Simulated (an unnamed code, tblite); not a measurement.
# C₂₁H₁₂N₂S₆: which spin state is lowest

Aim: set other spin states of C₂₁H₁₂N₂S₆ against its singlet, on many levels of theory.

The runs use the unnamed code, Gaussian basis; as each input shows.

Levels to be run: triplet, at the geometry of the singlet (GFN1-xTB, GFN2-xTB, PBE0-D4/def2-TZVP, PBE-D4/def2-TZVP); the singlet's energies come from earlier runs.

1 further run of the same task is left out (set aside as unsound or not needed).

## 1. The geometry

The singlet was relaxed beforehand with PBE-D4/def2-SVP.

SMILES `CN(C)c1cc2sc(-c3cc4sc(-c5cc6sc(C#N)cc6s5)cc4s3)cc2s1`, 41 atoms, charge 0, spin multiplicity 1.

Bond lengths: C1–N2 1.450 Å, C1–H30 1.112 Å, C1–H31 1.118 Å, C1–H32 1.107 Å, N2–C3 1.449 Å, N2–C4 1.373 Å, C3–H33 1.106 Å, C3–H34 1.117 Å, C3–H35 1.110 Å, C4–C5 1.399 Å, C4–S29 1.777 Å, C5–C6 1.420 Å, C5–H36 1.095 Å, C6–S7 1.739 Å, C6–C28 1.408 Å, S7–C8 1.773 Å, C8–C9 1.437 Å, C8–C27 1.398 Å and more. Angles: N2–C1–H30 110.1°, N2–C1–H31 113.2°, N2–C1–H32 109.4°, H30–C1–H31 107.9°, H30–C1–H32 107.4°, H31–C1–H32 108.5°, C1–N2–C3 119.0°, C1–N2–C4 119.9°, C3–N2–C4 117.7°, N2–C3–H33 109.3°, N2–C3–H34 112.8°, N2–C3–H35 110.3°, H33–C3–H34 108.5°, H33–C3–H35 107.9°, H34–C3–H35 107.9°, N2–C4–C5 128.1°, N2–C4–S29 119.5°, C5–C4–S29 112.4° and more.

## 2. Triplet at the fixed geometry, GFN1-xTB

Tight binding, by tblite at 300 K electronic temperature and without a spin-polarisation term:

```python
tblite.interface.Calculator('GFN1-xTB', numbers, positions, charge=0, uhf=2).singlepoint()
```

Energy -2158.3732 eV.

## 3. Triplet at the fixed geometry, GFN2-xTB

Tight binding, by tblite at 300 K electronic temperature and without a spin-polarisation term:

```python
tblite.interface.Calculator('GFN2-xTB', numbers, positions, charge=0, uhf=2).singlepoint()
```

Energy -2076.6697 eV.

## 4. Triplet at the fixed geometry, PBE0-D4/def2-TZVP

in.yaml

```yaml
crystal:
  periodic: [false, false, false]
  atoms:
    - {symbol: C, position_ang: [-8.589526, -1.765796, -0.377091]}
    - {symbol: N, position_ang: [-7.932468, -0.629287, 0.237767]}
    - {symbol: C, position_ang: [-8.644400, 0.136840, 1.241085]}
    - {symbol: C, position_ang: [-6.562252, -0.538876, 0.218199]}
    - {symbol: C, position_ang: [-5.742810, 0.309647, 0.969987]}
    - {symbol: C, position_ang: [-4.378164, 0.140915, 0.615632]}
    - {symbol: S, position_ang: [-2.885027, 0.864515, 1.137058]}
    - {symbol: C, position_ang: [-1.945096, -0.155973, 0.033007]}
    - {symbol: C, position_ang: [-0.514428, -0.027002, -0.015778]}
    - {symbol: C, position_ang: [0.316663, 0.765208, 0.783339]}
    - {symbol: C, position_ang: [1.677662, 0.622878, 0.426250]}
    - {symbol: S, position_ang: [3.174792, 1.298159, 1.000749]}
    - {symbol: C, position_ang: [4.101394, 0.373878, -0.191869]}
    - {symbol: C, position_ang: [5.533491, 0.502687, -0.240279]}
    - {symbol: C, position_ang: [6.362627, 1.279297, 0.573919]}
    - {symbol: C, position_ang: [7.725520, 1.141146, 0.216130]}
    - {symbol: S, position_ang: [9.216631, 1.807119, 0.807590]}
    - {symbol: C, position_ang: [10.133827, 0.904177, -0.405642]}
    - {symbol: C, position_ang: [11.540639, 1.024671, -0.457759]}
    - {symbol: N, position_ang: [12.712819, 1.130981, -0.493866]}
    - {symbol: C, position_ang: [9.314007, 0.124006, -1.225916]}
    - {symbol: C, position_ang: [7.954792, 0.263603, -0.868725]}
    - {symbol: S, position_ang: [6.453296, -0.399215, -1.454348]}
    - {symbol: C, position_ang: [3.271071, -0.417234, -0.991961]}
    - {symbol: C, position_ang: [1.910579, -0.272847, -0.641044]}
    - {symbol: S, position_ang: [0.408880, -0.943848, -1.217828]}
    - {symbol: C, position_ang: [-2.772817, -1.009015, -0.702884]}
    - {symbol: C, position_ang: [-4.134857, -0.834415, -0.370585]}
    - {symbol: S, position_ang: [-5.633504, -1.573728, -0.887817]}
    - {symbol: H, position_ang: [-8.177459, -1.941352, -1.394381]}
    - {symbol: H, position_ang: [-8.474695, -2.711265, 0.207854]}
    - {symbol: H, position_ang: [-9.670014, -1.550737, -0.489045]}
    - {symbol: H, position_ang: [-9.731206, 0.077300, 1.043412]}
    - {symbol: H, position_ang: [-8.452843, -0.226143, 2.279460]}
    - {symbol: H, position_ang: [-8.346675, 1.204900, 1.193105]}
    - {symbol: H, position_ang: [-6.113416, 1.004931, 1.730549]}
    - {symbol: H, position_ang: [-0.064170, 1.405213, 1.589832]}
    - {symbol: H, position_ang: [5.981719, 1.910282, 1.387404]}
    - {symbol: H, position_ang: [9.708856, -0.503819, -2.034140]}
    - {symbol: H, position_ang: [3.653140, -1.065900, -1.791563]}
    - {symbol: H, position_ang: [-2.386548, -1.725904, -1.439810]}
basis:
  gaussian: {orbitals: def2-TZVP, fitting: {mean_field: def2-universal-jkfit}}
magnetization: {spin_polarized: true, initial_magnetization: 2}
hamiltonian: {xc: pbe0, dispersion: d4}
scf: {omitted_lower_state_checks: [starts]}
output: {orbitals: {seedname: orbitals}}
```

On the command line:

```
$ dft run in.yaml --threads 2 --pin off --events-out ev --progress --plain --max-ram 32768MiB --backend cuda --devices 0, --max-vram 18GiB
```

The program printed:

```text
Functional definition: PBE0
  name "PBE0"
  cite "Adamo & Barone, J. Chem. Phys. 110, 6158 (1999) doi:10.1063/1.478522"
  cite "Perdew, Burke & Ernzerhof, Phys. Rev. Lett. 77, 3865 (1996) doi:10.1103/PhysRevLett.77.3865"
  parent pbe
  parameter a = 0.25
  parameter kappa = 0.804
  parameter beta = 0.06672455060314922
  exchange = (1 - a)*pbe_x(kappa = kappa, mu = beta*pi^2/3) + a*exact_x
  correlation = pbe_c(beta = beta)
these checks for a lower state are left out or cut short: starts
2713 factors; integrals over basis functions are off by at most 4.3e-1 eV
mean field evaluation 1: about -89868.8054 eV, gradient 1.0e2 eV
mean field evaluation 2: about -89720.0125 eV, gradient 1.8e2 eV
mean field evaluation 4: about -89904.8879 eV, gradient 4.3e1 eV
mean field evaluation 8: about -89920.7033 eV, gradient 1.8e0 eV
mean field evaluation 16: about -89920.7674 eV, gradient 7.3e-2 eV
mean field evaluation 32: about -89920.7678 eV, gradient 4.5e-4 eV
mean field -89920.76783658 eV, -3304.5272675086 hartree, gradient 1.5e-5 eV, S^2 2.030884; 0 other end points of the search recorded, 0 dependent functions left out
reference -89920.76790686 eV, -3304.5272700916 hartree; 125, 123 occupied and 882, 884 virtual orbitals, 2713 factors
Total energy: -89922.57149605 eV, -3304.5935507717 hartree
Checks for a lower state left out: starts
```

Wall time 19 s (1 × H100 (card shared with other runs) with 2 threads of AMD EPYC 7R13, shared host); peak host memory 1.8 GiB.

From the report: HOMO -3.56 eV, LUMO -4.04 eV (over both spins; with the spin held, an empty level of the minority spin lies below the top filled one); ⟨S²⟩ 2.031 (pure: 2.00).

## 5. Triplet at the fixed geometry, PBE-D4/def2-TZVP

start.molden holds the orbitals of an earlier run on this state, given as this run's starting guess.

Edit in.yaml of step 4 so:

```diff
@@ -45,5 +45,5 @@
 basis:
-  gaussian: {orbitals: def2-TZVP, fitting: {mean_field: def2-universal-jkfit}}
+  gaussian: {orbitals: def2-TZVP, fitting: {mean_field: def2-universal-jkfit}, initial_orbitals: start.molden}
 magnetization: {spin_polarized: true, initial_magnetization: 2}
-hamiltonian: {xc: pbe0, dispersion: d4}
+hamiltonian: {xc: pbe, dispersion: d4}
 scf: {omitted_lower_state_checks: [starts]}
```

The command is unchanged.

The program printed:

```text
Functional definition: PBE
  name "PBE"
  cite "Perdew, Burke & Ernzerhof, Phys. Rev. Lett. 77, 3865 (1996) doi:10.1103/PhysRevLett.77.3865"
  parent pbe
  parameter kappa = 0.804
  parameter beta = 0.06672455060314922
  exchange = pbe_x(kappa = kappa, mu = beta*pi^2/3)
  correlation = pbe_c(beta = beta)
these checks for a lower state are left out or cut short: starts
2713 factors; integrals over basis functions are off by at most 4.3e-1 eV
mean field evaluation 1: about -89914.2905 eV, gradient 1.8e1 eV
mean field evaluation 2: about -89914.9028 eV, gradient 7.6e-1 eV
mean field evaluation 4: about -89914.9466 eV, gradient 3.1e-1 eV
mean field evaluation 8: about -89914.9471 eV, gradient 2.1e-5 eV
mean field -89914.94710957 eV, -3304.3133597364 hartree, gradient 2.1e-5 eV, S^2 2.004818; 0 other end points of the search recorded, 0 dependent functions left out
reference -89914.94720413 eV, -3304.3133632114 hartree; 125, 123 occupied and 882, 884 virtual orbitals, 2713 factors
Total energy: -89917.03577793 eV, -3304.3901168829 hartree
Checks for a lower state left out: starts
```

It took 11 s on 1 × H100 (card shared with other runs) with 2 threads of AMD EPYC 7R13, shared host; peak host memory 1.4 GiB.

HOMO -3.02 eV, LUMO -4.39 eV (over both spins; with the spin held, an empty level of the minority spin lies below the top filled one); ⟨S²⟩ 2.005 (pure: 2.00).

## 6. Triplet less singlet, vertical

The singlet's energies are those of its earlier runs, whose logs aren't repeated here.

```
            level  triplet less singlet, vertical (eV)    time
         GFN1-xTB                               +1.518       –
         GFN2-xTB                               +1.481       –
 PBE-D4/def2-TZVP                               +1.454    18 s
PBE0-D4/def2-TZVP                               +1.645    30 s
```

Times add the two runs. Tight binding without a spin term can't rank spin states.

## 7. Outcome

| quantity | value |
| --- | --- |
| triplet less singlet, vertical, functionals in def2-TZVP | +1.454 (PBE-D4) to +1.645 eV (PBE0-D4) |

What this shows: All functionals put the triplet above the singlet, over a spread of 0.192 eV. The checks for a lower triplet were left out, so another state of that spin may lie lower. These are electronic energies, without zero-point motion, entropy or surroundings.
